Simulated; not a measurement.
Write the native input for the program that does the following.

```
Task                  : relaxation of cell and atoms
Functional            : PBE
Potentials or basis   : built-in PAW
Cutoff                : 420 eV (not typed: the program's choice for these potentials)
k mesh                : 6 × 6 × 6
Occupations           : fermi-dirac, width 0.05 eV
Spin                  : no spin polarisation
Target pressure       : 20 GPa
Target pressure (GPa) : 20
```

Ga3Se:

```
CELL_PARAMETERS angstrom
4.43246 0.00000 0.00000
0.00000 4.43246 0.00000
0.00000 0.00000 4.43246
ATOMIC_POSITIONS crystal
Se 0.00000 0.00000 0.00000
Ga 0.50000 0.50000 0.00000
Ga 0.50000 0.00000 0.50000
Ga 0.00000 0.50000 0.50000
```

The cell comes from a database or a generator and needn't be the stable form of this composition.

The input as run:

input.yaml

```yaml
crystal:
  lattice:
    - [4.432465, 0.0, 0.0]
    - [0.0, 4.432465, 0.0]
    - [0.0, 0.0, 4.432465]
  atoms:
    - { symbol: Se, position: [0.0, 0.0, 0.0] }
    - { symbol: Ga, position: [0.5, 0.5, 0.0] }
    - { symbol: Ga, position: [0.5, 0.0, 0.5] }
    - { symbol: Ga, position: [0.0, 0.5, 0.5] }
hamiltonian:
  xc: pbe
  pseudopotentials: { kind: paw }
kpoints:
  mp_grid: { grid: [6, 6, 6] }
scf:
  occupations: { method: fermi_dirac, width: 0.05 }
output:
  forces: true
  stress: true
  eigenvalues: true
relax:
  f_tol: 0.01
  max_steps: 40
  cell: { stress_tol: 0.05, p_target: 20.0 }
```

Potentials or basis: built-in PAW.

Command:

```sh
$ dft run input.yaml --threads 2 --pin off --max-ram 5632MiB --backend cpu --events-out ev --progress --plain --runs-dir out
```

It gave:

```
Relaxed volume                                         : 16.39 Å³/atom
Relaxed cell                                           : a = 4.032 Å, b = 4.032 Å, c = 4.032 Å, α = 90.00°, β = 90.00°, γ = 90.00°
Space group after relaxing (to 0.05 Å)                 : Pm-3m (No. 221)
Energy change on relaxing (the enthalpy is what falls) : +247.8 meV/atom
Ionic steps                                            : 6
Pressure after relaxing                                : 20.0 GPa
Band gap on the k mesh                                 : none (metal or under the smearing width)
```

Caveat: the volume moved by over 15 %; the plane-wave basis is chosen anew once the cell has moved, so the energies of steps on either side of that aren't comparable.

Run time: 8.6 s on 2 threads of Arm Neoverse V2 (shared host), peak memory 0.39 GiB.
